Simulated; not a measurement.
# P: a trial structure relaxed

Aim: relax a trial structure of P and see where it ends.

Computed with an electronic-structure code (DFT PBE, scalar-relativistic, plane waves, PAW, unless a step's input says otherwise).

## (1) The structure to begin with

It takes space group Cmc2_1 (No. 36, orthorhombic). Conventional cell: a = 4.603 Å, b = 6.845 Å, c = 7.246 Å, α = 90.00°, β = 90.00°, γ = 90.00°. P (site symmetry m) has 2 P at 2.35 Å in its first shell of neighbours. P (site symmetry m) is surrounded by 3 P at 2.43 to 2.63 Å. P (site symmetry m) has 5 P at 2.35 to 2.63 Å in its first shell of neighbours.

Structure file:

```xyz
6
Lattice="2.3016 -3.4227 0.0000 2.3016 3.4227 0.0000 0.0000 0.0000 7.2463" Properties=species:S:1:pos:R:3 pbc="T T T"
P     2.3016    3.4150    3.6155
P     2.3016   -0.7097    5.4255
P     2.3016    0.7097    1.8023
P     2.3016   -3.4150    7.2387
P     2.3016   -1.9236    1.8112
P     2.3016    1.9236    5.4344
```

The cell is invented: one element on all sites of the Ag2S type (Cmc2_1, No. 36). Its size is a rough estimate.

## (2) The guess as it stands, on a coarse mesh

Input file input.yaml:

```yaml
crystal:
  lattice:
    - [2.30161004, -3.42273524, 0.0]
    - [2.30161004, 3.42273524, 0.0]
    - [0.0, 0.0, 7.2463351]
  atoms:
    - { symbol: P, position: [0.00112462, 0.99887538, 0.49894452] }
    - { symbol: P, position: [0.60366976, 0.39633024, 0.74871841] }
    - { symbol: P, position: [0.39633024, 0.60366976, 0.24871841] }
    - { symbol: P, position: [0.99887538, 0.00112462, 0.99894452] }
    - { symbol: P, position: [0.78100884, 0.21899116, 0.24995047] }
    - { symbol: P, position: [0.21899116, 0.78100884, 0.74995047] }
basis:
  ecutwfc: 420
kpoints:
  mp_grid: { grid: [4, 4, 4] }
hamiltonian:
  xc: pbe
scf:
  occupations: { method: gaussian, width: 0.1 }
  lower_state_search: "off"
output:
  forces: true
  stress: true
  eigenvalues: true
```

On the command line:

```console
dft run input.yaml --threads 1 --pin off --max-ram 2560MiB --backend cpu --events-out ev --progress --plain --runs-dir out
```

What it wrote (excerpt; [...] marks lines left out):

```text
Warning: RAYON_NUM_THREADS=1 ignored (pool sized by the plan → 1); use --threads N
[...]
Pseudopotentials: kind: paw
Pseudopotential: P, paw, valence charge 5, recommended cutoff 420 eV (normal), P.paw
Functional definition: PBE
[...]
Crystal: 6 atoms, lattice volume = 114.170 Å³
Basis set: ecut = 420 eV, 2209 PW (Γ), exchange–correlation on 60×60×100 points (8 copies of the dense FFT grid, shifted against one another)
Bands: 21, of which v1, the nominal top of the filled ones, is band 15 counted from 1 (14 counted from 0)
Symmetry: 4 space group operations
Space group: Cmc21 (ITA 36), of the structure as read, at distance tolerance 4.9e-5 Å
k-points: 21 of 64 (time reversal used)
[...]
SCF iter   1: F=—  HF=-4529.232423 eV  |F-HF|=—  |Δ(HF+E_count)|=         —  Δρ=3.91e-3  dr2=1.97e-2  ethr=1.77e-3  ⟨swp⟩=8.9  Hψ=2930  notcnv=0
[...]
SCF iter   6: F=-4529.230765 eV  HF=-4529.230765 eV  |F-HF|=1.71e-8  |Δ(HF+E_count)|=   2.53e-7  Δρ=6.38e-6  dr2=5.87e-8  ethr=3.33e-10  ⟨swp⟩=8.8  Hψ=2827  notcnv=0
[...]
SCF converged after 6 iterations
Free energy (F): -4529.230765 eV
[...]
E sigma→0 (E₀):  -4529.213172 eV
Entropy (-TS):   -0.035186 eV (-5.864 meV/atom)
Fermi energy:    7.082109 eV
[...]
--- Forces (eV/Å), atoms counted from 1 ---
  atom   1  P      0.00000000    -0.01462759     0.00693170
  atom   2  P      0.00000000     0.26231334    -0.01516998
  atom   3  P      0.00000000    -0.26231334    -0.01516998
  atom   4  P      0.00000000     0.01462759     0.00693170
  atom   5  P      0.00000000     0.19686500     0.00823825
  atom   6  P      0.00000000    -0.19686500     0.00823825
[...]
--- Stress (GPa, compression-positive) ---
       -9.850448       0.000000       0.000000
        0.000000      -8.111473       0.000000
        0.000000       0.000000      -2.589077
  P = ⅓ Tr σ = -6.8503 GPa (-68.503 kbar)
--- Band table (eV; the first three rows and the last of 21) ---
  k-point 0: bands = ["-7.4296", "-6.0661", "-3.6279", "-0.7509", "0.3808", "1.6850", "1.9302", "2.1435", "2.3623", "3.8201", "4.8484", "5.8353", "6.1654", "6.2690", "6.2857", "6.3934", "6.4587", "6.7758", "8.4553", "8.7525", "9.2395"]
[...]
```

It took 8.4 s on 1 thread of Arm Neoverse N1, shared host; peak memory 0.3 GiB.

From the probe: pressure -6.9 GPa, largest force 0.26 eV/Å, gap on this mesh none (metal). A cheap, loose relaxation comes first.

## (3) Rough relaxation on the coarse mesh

input.yaml: that of step 2 with these lines changed.

```diff
@@ -25 +25,6 @@
   eigenvalues: true
+relax:
+  adjacent_minimum: "off"
+  f_tol: 0.04
+  max_steps: 70
+  cell: { stress_tol: 0.4 }
```

On the command line:

```console
dft run input.yaml --threads 1 --pin off --max-ram 2560MiB --backend cpu --events-out ev --progress --plain --runs-dir out
```

What it wrote:

```text
Warning: RAYON_NUM_THREADS=1 ignored (pool sized by the plan → 1); use --threads N
Engine: dft, aarch64-unknown-linux-gnu
[... 3 set-up lines as earlier in the session ...]
  parameter kappa = 0.804
  parameter beta = 0.06672455060314922
  exchange = pbe_x(kappa = kappa, mu = beta*pi^2/3)
  correlation = pbe_c(beta = beta)
Crystal: 6 atoms, lattice volume = 114.170 Å³
Basis set: ecut = 420 eV, 2209 PW (Γ), exchange–correlation on 60×60×100 points (8 copies of the dense FFT grid, shifted against one another)
Bands: 21, of which v1, the nominal top of the filled ones, is band 15 counted from 1 (14 counted from 0)
[... 2 set-up lines as earlier in the session ...]
k-points: 21 of 64 (time reversal used)
Non-local potential: P, projectors of the file, l = 0: 2, l = 1: 2, l = 2: 2
PAW form: soft (Blöchl's): semilocal exchange-correlation on the pseudo side does not see the compensation charge
PAW one-centre angular grid: P, 110 points (default); XC on 64 Gauss nodes
Initial density: superposition of atomic densities (neutral atoms: chi_scale 0, normalization atom), corrected by the library's trained network
Initial wavefunctions: pseudopotential atomic-orbital guess
Functional: x = pbe(κ = 0.804, μ = 0.2195149727645171), c = pbe(β = 0.06672455060314922)
SCF iter   1: F=—  HF=-4529.232423 eV  |F-HF|=—  |Δ(HF+E_count)|=         —  Δρ=3.91e-3  dr2=1.97e-2  ethr=1.77e-3  ⟨swp⟩=8.9  Hψ=2930  notcnv=0
preconditioner: auto → Kerker (q_TF=auto, 2.183 Å⁻¹)  [metal: Δε(μ)=0.031 eV  Ē_g=7.623 eV  σ=0.100 eV  W_gap=0.17  n_scr=22 (ndim 8)  ℏωp=19.0 eV  f_vac=0.000  D(μ)=6.81/eV (n_scr^D=70)]
SCF iter   2: F=—  HF=-4529.231279 eV  |F-HF|=—  |Δ(HF+E_count)|=   1.14e-3  Δρ=2.19e-3  dr2=6.28e-3  ethr=6.56e-5  ⟨swp⟩=1.9  Hψ=765  notcnv=0
SCF iter   3: F=—  HF=-4529.230747 eV  |F-HF|=—  |Δ(HF+E_count)|=   5.31e-4  Δρ=3.38e-4  dr2=2.08e-4  ethr=2.09e-5  ⟨swp⟩=2.8  Hψ=776  notcnv=0
SCF iter   4: F=—  HF=-4529.230754 eV  |F-HF|=—  |Δ(HF+E_count)|=   7.03e-6  Δρ=1.30e-4  dr2=3.14e-5  ethr=6.92e-7  ⟨swp⟩=2.5  Hψ=627  notcnv=0
SCF iter   5: F=—  HF=-4529.230765 eV  |F-HF|=—  |Δ(HF+E_count)|=   1.05e-5  Δρ=2.94e-5  dr2=1.20e-6  ethr=1.05e-7  ⟨swp⟩=2.4  Hψ=752  notcnv=0
SCF iter   6: F=-4529.230765 eV  HF=-4529.230765 eV  |F-HF|=1.71e-8  |Δ(HF+E_count)|=   2.52e-7  Δρ=6.38e-6  dr2=5.88e-8  ethr=3.33e-10  ⟨swp⟩=8.8  Hψ=2820  notcnv=0
SCF 1 converged in 6 iterations: F = -4529.230765 eV  dr2 = 5.88e-8
relax step   1: F+E_penalty+E_count = -4529.23076523 eV  Δ(F+E_penalty+E_count) = +0.000e0 eV  max|allowed force component| = 2.623e-1 eV/Å  Δτ_max = 0.0000 Å  P = -6.850 GPa  Ω = 114.170 Å³  (6 SCF iters, dr2 threshold 1.00e-7 eV, accepted)
Crystal: 6 atoms, lattice volume = 102.710 Å³
Basis set: ecut = 420 eV, 2023 PW (Γ), exchange–correlation on 60×60×100 points (8 copies of the dense FFT grid, shifted against one another)
Initial density: handed on by an earlier stage of this run
Initial wavefunctions: those handed on with the density
iter 1 solved again at ethr=1.02e-4 eV; its pass at ethr=3.10e-3 eV (dr2=3.06e-2 eV) is discarded
SCF iter   1: F=—  HF=-4529.676366 eV  |F-HF|=—  |Δ(HF+E_count)|=         —  Δρ=5.76e-3  dr2=3.04e-2  ethr=1.02e-4  ⟨swp⟩=2.0  Hψ=3348  notcnv=0
preconditioner: auto → Kerker (q_TF=auto, 2.222 Å⁻¹)  [metal: Δε(μ)=0.075 eV  Ē_g=8.142 eV  σ=0.100 eV  W_gap=0.38  n_scr=22 (ndim 8)  ℏωp=20.1 eV  f_vac=0.000  D(μ)=4.88/eV (n_scr^D=38)]
SCF iter   2: F=—  HF=-4529.671355 eV  |F-HF|=—  |Δ(HF+E_count)|=   5.01e-3  Δρ=3.38e-3  dr2=1.07e-2  ethr=1.01e-4  ⟨swp⟩=1.0  Hψ=441  notcnv=0
SCF iter   3: F=—  HF=-4529.669197 eV  |F-HF|=—  |Δ(HF+E_count)|=   2.16e-3  Δρ=3.72e-4  dr2=1.24e-4  ethr=3.56e-5  ⟨swp⟩=2.5  Hψ=766  notcnv=0
SCF iter   4: F=—  HF=-4529.669220 eV  |F-HF|=—  |Δ(HF+E_count)|=   2.31e-5  Δρ=8.89e-5  dr2=1.31e-5  ethr=4.12e-7  ⟨swp⟩=2.5  Hψ=808  notcnv=0
iter 5 did not close the SCF: its close was put off for the readings that it lacked (scf_convergence_deferred on its scf_iter line)
SCF iter   5: F=-4529.669218 eV  HF=-4529.669218 eV  |F-HF|=2.51e-8  |Δ(HF+E_count)|=   2.13e-6  Δρ=2.25e-5  dr2=5.77e-7  ethr=4.38e-8  ⟨swp⟩=2.8  Hψ=800  notcnv=0
SCF iter   6: F=-4529.669218 eV  HF=-4529.669218 eV  |F-HF|=1.74e-9  |Δ(HF+E_count)|=   1.36e-7  Δρ=2.36e-6  dr2=6.40e-9  ethr=1.92e-9  ⟨swp⟩=5.3  Hψ=2352  notcnv=0
SCF 2 converged in 6 iterations: F = -4529.669218 eV  dr2 = 6.40e-9
relax step   2: F+E_penalty+E_count = -4529.66921844 eV  Δ(F+E_penalty+E_count) = -4.385e-1 eV  max|allowed force component| = 3.116e-1 eV/Å  Δτ_max = 0.0912 Å  P = -1.560 GPa  Ω = 102.710 Å³  energy of the carried Pulay correction = +1.461e-3 eV  (6 SCF iters, dr2 threshold 6.00e-7 eV, accepted)
Crystal: 6 atoms, lattice volume = 97.235 Å³
Basis set: ecut = 420 eV, 1901 PW (Γ), exchange–correlation on 60×60×100 points (8 copies of the dense FFT grid, shifted against one another)
iter 1 solved again at ethr=7.60e-5 eV; its pass at ethr=3.10e-3 eV (dr2=2.28e-2 eV) is discarded
SCF iter   1: F=—  HF=-4529.819710 eV  |F-HF|=—  |Δ(HF+E_count)|=         —  Δρ=5.67e-3  dr2=2.36e-2  ethr=7.60e-5  ⟨swp⟩=2.1  Hψ=3421  notcnv=0
preconditioner: auto → Resta (q_TF=auto, 2.243 Å⁻¹)  ε∞=7.0  [insulator: Δε(μ)=0.103 eV  Ē_g=8.437 eV  σ=0.100 eV  W_gap=0.52  n_scr=22 (ndim 8)  ℏωp=20.6 eV  f_vac=0.000  D(μ)=4.36/eV (n_scr^D=36)  ε∞_Penn≈7.0]
SCF iter   2: F=—  HF=-4529.816137 eV  |F-HF|=—  |Δ(HF+E_count)|=   3.57e-3  Δρ=3.28e-3  dr2=8.19e-3  ethr=7.60e-5  ⟨swp⟩=1.0  Hψ=441  notcnv=0
SCF iter   3: F=—  HF=-4529.814492 eV  |F-HF|=—  |Δ(HF+E_count)|=   1.64e-3  Δρ=2.66e-4  dr2=4.43e-5  ethr=2.73e-5  ⟨swp⟩=2.6  Hψ=770  notcnv=0
SCF iter   4: F=—  HF=-4529.814499 eV  |F-HF|=—  |Δ(HF+E_count)|=   6.72e-6  Δρ=6.44e-5  dr2=5.71e-6  ethr=1.48e-7  ⟨swp⟩=3.0  Hψ=852  notcnv=0
iter 5 did not close the SCF: its close was put off for the readings that it lacked (scf_convergence_deferred on its scf_iter line)
SCF iter   5: F=-4529.814498 eV  HF=-4529.814498 eV  |F-HF|=6.00e-9  |Δ(HF+E_count)|=   8.20e-7  Δρ=1.21e-5  dr2=1.85e-7  ethr=1.90e-8  ⟨swp⟩=2.6  Hψ=765  notcnv=0
SCF iter   6: F=-4529.814498 eV  HF=-4529.814498 eV  |F-HF|=4.08e-10  |Δ(HF+E_count)|=   1.55e-8  Δρ=2.22e-6  dr2=5.71e-9  ethr=6.16e-10  ⟨swp⟩=5.3  Hψ=2305  notcnv=0
SCF 3 converged in 6 iterations: F = -4529.814498 eV  dr2 = 5.71e-9
relax step   3: F+E_penalty+E_count = -4529.81449831 eV  Δ(F+E_penalty+E_count) = -1.453e-1 eV  max|allowed force component| = 4.735e-1 eV/Å  Δτ_max = 0.0919 Å  P = +2.135 GPa  Ω = 97.235 Å³  energy of the carried Pulay correction = +2.216e-3 eV  (6 SCF iters, dr2 threshold 6.00e-7 eV, accepted)
[... from here on, the SCF cycles and remarks between the steps are left out ...]
relax step   4: F+E_penalty+E_count = -4530.07444180 eV  Δ(F+E_penalty+E_count) = -2.599e-1 eV  max|allowed force component| = 1.264e0 eV/Å  Δτ_max = 0.1981 Å  P = +2.458 GPa  Ω = 94.602 Å³  energy of the carried Pulay correction = +2.593e-3 eV  (6 SCF iters, dr2 threshold 6.00e-7 eV, accepted)
relax step   5: F+E_penalty+E_count = -4530.50109980 eV  Δ(F+E_penalty+E_count) = -4.267e-1 eV  max|allowed force component| = 1.236e0 eV/Å  Δτ_max = 0.1931 Å  P = +3.471 GPa  Ω = 92.647 Å³  energy of the carried Pulay correction = +2.879e-3 eV  (6 SCF iters, dr2 threshold 6.00e-7 eV, accepted)
relax step   6: F+E_penalty+E_count = -4530.75769192 eV  Δ(F+E_penalty+E_count) = -2.566e-1 eV  max|allowed force component| = 8.559e-1 eV/Å  Δτ_max = 0.1878 Å  P = +6.920 GPa  Ω = 89.742 Å³  energy of the carried Pulay correction = +3.314e-3 eV  (6 SCF iters, dr2 threshold 6.00e-7 eV, accepted)
relax step   7: F+E_penalty+E_count = -4530.98271040 eV  Δ(F+E_penalty+E_count) = -2.250e-1 eV  max|allowed force component| = 2.318e-1 eV/Å  Δτ_max = 0.2000 Å  P = +3.305 GPa  Ω = 93.473 Å³  energy of the carried Pulay correction = +2.757e-3 eV  (5 SCF iters, dr2 threshold 6.00e-7 eV, accepted)
relax step   8: F+E_penalty+E_count = -4531.06876804 eV  Δ(F+E_penalty+E_count) = -8.606e-2 eV  max|allowed force component| = 4.863e-2 eV/Å  Δτ_max = 0.0625 Å  P = +0.607 GPa  Ω = 96.694 Å³  energy of the carried Pulay correction = +2.292e-3 eV  (5 SCF iters, dr2 threshold 6.00e-7 eV, accepted)
relax step   9: F+E_penalty+E_count = -4531.09135732 eV  Δ(F+E_penalty+E_count) = -2.259e-2 eV  max|allowed force component| = 6.045e-2 eV/Å  Δτ_max = 0.0851 Å  P = +0.470 GPa  Ω = 98.087 Å³  energy of the carried Pulay correction = +2.096e-3 eV  (5 SCF iters, dr2 threshold 6.00e-7 eV, accepted)
relax step  10: F+E_penalty+E_count = -4531.13358156 eV  Δ(F+E_penalty+E_count) = -4.222e-2 eV  max|allowed force component| = 8.200e-2 eV/Å  Δτ_max = 0.0303 Å  P = -0.498 GPa  Ω = 99.399 Å³  energy of the carried Pulay correction = +1.913e-3 eV  (5 SCF iters, dr2 threshold 6.00e-7 eV, accepted)
relax step  11: F+E_penalty+E_count = -4531.11734773 eV  Δ(F+E_penalty+E_count) = +1.623e-2 eV  max|allowed force component| = 2.577e-1 eV/Å  Δτ_max = 0.0484 Å  P = -0.647 GPa  Ω = 99.412 Å³  energy of the carried Pulay correction = +1.911e-3 eV  (5 SCF iters, dr2 threshold 6.00e-7 eV, rejected (line search))
relax step  12: F+E_penalty+E_count = -4531.15651477 eV  Δ(F+E_penalty+E_count) = -2.293e-2 eV  max|allowed force component| = 8.414e-2 eV/Å  Δτ_max = 0.0485 Å  P = -0.232 GPa  Ω = 98.831 Å³  energy of the carried Pulay correction = +1.992e-3 eV  (6 SCF iters, accepted)
relax step  13: F+E_penalty+E_count = -4531.15825718 eV  Δ(F+E_penalty+E_count) = -1.742e-3 eV  max|allowed force component| = 3.790e-2 eV/Å  Δτ_max = 0.0262 Å  P = +0.037 GPa  Ω = 98.642 Å³  energy of the carried Pulay correction = +2.018e-3 eV  (6 SCF iters, dr2 threshold 4.42e-7 eV, accepted)
Basis set: ecut = 420 eV, 1959 PW (Γ), exchange–correlation on 54×54×96 points (8 copies of the dense FFT grid, shifted against one another)
Initial wavefunctions: pseudopotential atomic-orbital guess (no wavefunctions were taken with the density)
iter 1 solved again at ethr=1.66e-7 eV; its pass at ethr=3.10e-3 eV (dr2=4.99e-5 eV) is discarded
SCF iter   1: F=—  HF=-4531.159576 eV  |F-HF|=—  |Δ(HF+E_count)|=         —  Δρ=1.22e-4  dr2=1.32e-6  ethr=1.66e-7  ⟨swp⟩=3.8  Hψ=4187  notcnv=0
preconditioner: auto → Kerker (q_TF=auto, 2.237 Å⁻¹)  [metal: Δε(μ)=0.120 eV  Ē_g=8.562 eV  σ=0.100 eV  W_gap=0.50  n_scr=18 (ndim 8)  ℏωp=20.5 eV  f_vac=0.000  D(μ)=4.04/eV (n_scr^D=38)]
SCF iter   2: F=—  HF=-4531.159581 eV  |F-HF|=—  |Δ(HF+E_count)|=   4.47e-6  Δρ=6.51e-5  dr2=3.81e-7  ethr=4.41e-9  ⟨swp⟩=2.7  Hψ=763  notcnv=0
SCF iter   3: F=-4531.159584 eV  HF=-4531.159584 eV  |F-HF|=6.90e-10  |Δ(HF+E_count)|=   3.71e-6  Δρ=1.28e-6  dr2=4.51e-10  ethr=1.28e-11  ⟨swp⟩=7.6  Hψ=2715  notcnv=0
SCF 14 converged in 3 iterations: F = -4531.159584 eV  dr2 = 4.51e-10
relax step  14: F+E_penalty+E_count = -4531.15958435 eV  Δ(F+E_penalty+E_count) = -1.327e-3 eV  max|allowed force component| = 3.827e-2 eV/Å  Δτ_max = 0.0000 Å  P = +0.073 GPa  Ω = 98.642 Å³  stress off target by 2.31e-1 GPa  SCF on the basis re-selected at this cell (its energy is not comparable with the rows above)  (3 SCF iters)
basis re-selected at this cell: Δ(F+E_penalty+E_count) = -1.327e-3 eV, ΔP = +0.036 GPa vs the last step (what re-selecting the basis moved, of the pressure what is left beyond the Pulay correction that the steps carried, after the strain that the cell walked since its last selection, with what the two solves' SCF thresholds leave and, on support functions, any second-order correction that the steps lacked; it is no measure of the basis error at this ecutwfc). The dense FFT grid was sized anew with the basis: this SCF ran on 27×27×48 points, the steps before it on 30×30×50, so part of this shift can come from that change (see relax.cell in the input reference). This SCF's stress stands 2.31e-1 GPa from its target on what of the cell is left free (relax.cell.stress_tol is 4.00e-1 GPa) and its largest allowed force component is 3.83e-2 eV/Å (relax.f_tol is 4.00e-2 eV/Å): within both
SCF converged after 3 iterations
Free energy (F): -4531.159584 eV
Harris-Foulkes:  -4531.159584 eV  (|F-HF|=6.90e-10)
Internal energy: -4531.139397 eV  (E = F + TS)
E sigma→0 (E₀):  -4531.149491 eV
Entropy (-TS):   -0.020187 eV (-3.364 meV/atom)
Fermi energy:    9.193215 eV
--- Per-component energies (eV) ---
  E_band       = 84.145224
  E_kinetic    = 419.377398
  E_local      = -241.102276  (includes V_loc(G=0)·N_el)
  E_nonlocal   = 201.428041
  E_hartree    = 56.327504
  E_xc         = -367.676606
  E_vxc        = -363.493088  (∫ρ·V_xc dr)
  E_paw        = -3415.364584  (= ΣΔE_a)
  E_vpaw       = -44.719936  (= ΣTr[D̂ρ^β])
  E_aug_tail   = 0.000021  (compensation charges beyond the density's cutoff)
  E_ewald      = -1184.128895
  E_smearing   = -0.020187  (= −TS)
  E_closure    = -0.000000  (closes the sum)
  Σ components = -4531.159584   (vs F -4531.159584, Δ=0.00e0)
--- Forces (eV/Å), atoms counted from 1 ---
  atom   1  P      0.00000000     0.00045469     0.01357258
  atom   2  P      0.00000000     0.03350088    -0.00153276
  atom   3  P      0.00000000    -0.03350088    -0.00153276
  atom   4  P     -0.00000000    -0.00045469     0.01357258
  atom   5  P      0.00000000     0.03826556    -0.01203984
  atom   6  P      0.00000000    -0.03826556    -0.01203984
  max |Σ_I F_I| component: 4.93e-8 eV/Å
--- Stress (GPa, compression-positive) ---
        0.002205       0.000000      -0.000000
        0.000000      -0.014632      -0.000000
       -0.000000      -0.000000       0.230745
  P = ⅓ Tr σ = 0.0728 GPa (0.728 kbar)
--- Band table (eV; the first three rows and the last of 21) ---
  k-point 0: bands = ["-6.5155", "-4.6481", "-2.6871", "1.0823", "1.4636", "2.7133", "4.3193", "4.3785", "4.3832", "5.1150", "5.1659", "7.0934", "7.3801", "8.4895", "8.8325", "9.6820", "10.5152", "10.9017", "11.4256", "12.3108", "12.8027"]
  k-point 1: bands = ["-6.3538", "-5.1676", "-1.8928", "0.9400", "1.2329", "2.2994", "3.9458", "4.1369", "4.4700", "4.9867", "5.8633", "7.2492", "8.3708", "8.5074", "8.8775", "8.9012", "10.5409", "11.2185", "11.5565", "12.1497", "12.6770"]
  k-point 2: bands = ["-5.8812", "-5.8812", "-0.4252", "-0.4252", "1.6680", "1.6680", "3.8558", "3.8558", "4.7105", "4.7105", "7.3061", "7.3061", "7.7017", "7.7017", "9.5467", "9.5467", "10.8252", "10.8252", "11.8195", "11.8195", "12.6084"]
  k-point 20: bands = ["-2.7995", "-2.7995", "-2.3610", "-2.3610", "0.0295", "0.0295", "2.0805", "2.0805", "3.1389", "3.1389", "4.4888", "4.4888", "8.1814", "8.1814", "8.4370", "8.4370", "12.5528", "12.5528", "13.6329", "13.6329", "15.4526"]
--- Relaxed structure (13 steps of the walk, 12 accepted, 1 SCFs on fresh bases) ---
  F+E_penalty+E_count = -4531.15958435 eV   max|allowed force component| = 3.827e-2 eV/Å   (the final SCF, on the basis selected at the relaxed cell)
  cell:  # Å, volume = 98.6420 Å³
    - [2.497507618406203, -2.82063772432019, 0.0]
    - [2.497507618406203, 2.82063772432019, 0.0]
    - [0.0, 0.0, 7.001282164542932]
  atoms:
    - { symbol: P, position: [0.00032207053613725334, 0.9996779294638627, 0.49866298858754315] }
    - { symbol: P, position: [0.7184602143895925, 0.2815397856104075, 0.7491919863686393] }
    - { symbol: P, position: [0.2815397856104075, 0.7184602143895925, 0.24919198636863943] }
    - { symbol: P, position: [0.9996779294638627, 0.00032207053613725334, 0.9986629885875432] }
    - { symbol: P, position: [0.7186827060730746, 0.2813172939269254, 0.24975842504381734] }
    - { symbol: P, position: [0.2813172939269254, 0.7186827060730746, 0.7497584250438175] }
```

It took 2.2 min on 1 thread of Arm Neoverse N1, shared host; peak memory 0.32 GiB.

Step by step:

```csv
step,E - E(step 1) (eV/cell),largest force component (eV/Å),pressure (GPa),volume (Å³)
1,0.0000,0.2623,-6.85,114.17
2,-0.4385,0.3116,-1.56,102.71
3,-0.5837,0.4735,2.14,97.23
4,-0.8437,1.2638,2.46,94.60
5,-1.2703,1.2361,3.47,92.65
6,-1.5269,0.8559,6.92,89.74
7,-1.7519,0.2318,3.31,93.47
8,-1.8380,0.0486,0.61,96.69
9,-1.8606,0.0605,0.47,98.09
10,-1.9028,0.0820,-0.50,99.40
11,-1.8866,0.2577,-0.65,99.41
12,-1.9257,0.0841,-0.23,98.83
13,-1.9275,0.0379,0.04,98.64
14,-1.9288,0.0383,0.07,98.64
```

Step 1 is the start. Step 14 repeats the geometry before it on a plane-wave basis chosen anew for that cell, so its energy need not be comparable with the rows above. Step 11 was tried and not accepted.

Lengths and angles in the start's conventional setting:

|  | before | after | change |
| --- | --- | --- | --- |
| a (Å) | 4.603 | 4.995 | +8.5 % |
| b (Å) | 6.845 | 5.641 | -17.6 % |
| c (Å) | 7.246 | 7.001 | -3.4 % |
| volume (Å³/atom) | 19.03 | 16.44 | -13.6 % |
| shortest distance (Å) | 2.351 | 2.358 | +0.3 % |
| space group (0.01 Å) | Cmc2_1 | Cmm2 | changed |

Forces and stress were held to the start's 4 operations: a distortion of lower symmetry was not tested.

(Part 1 of 2 ends here.)
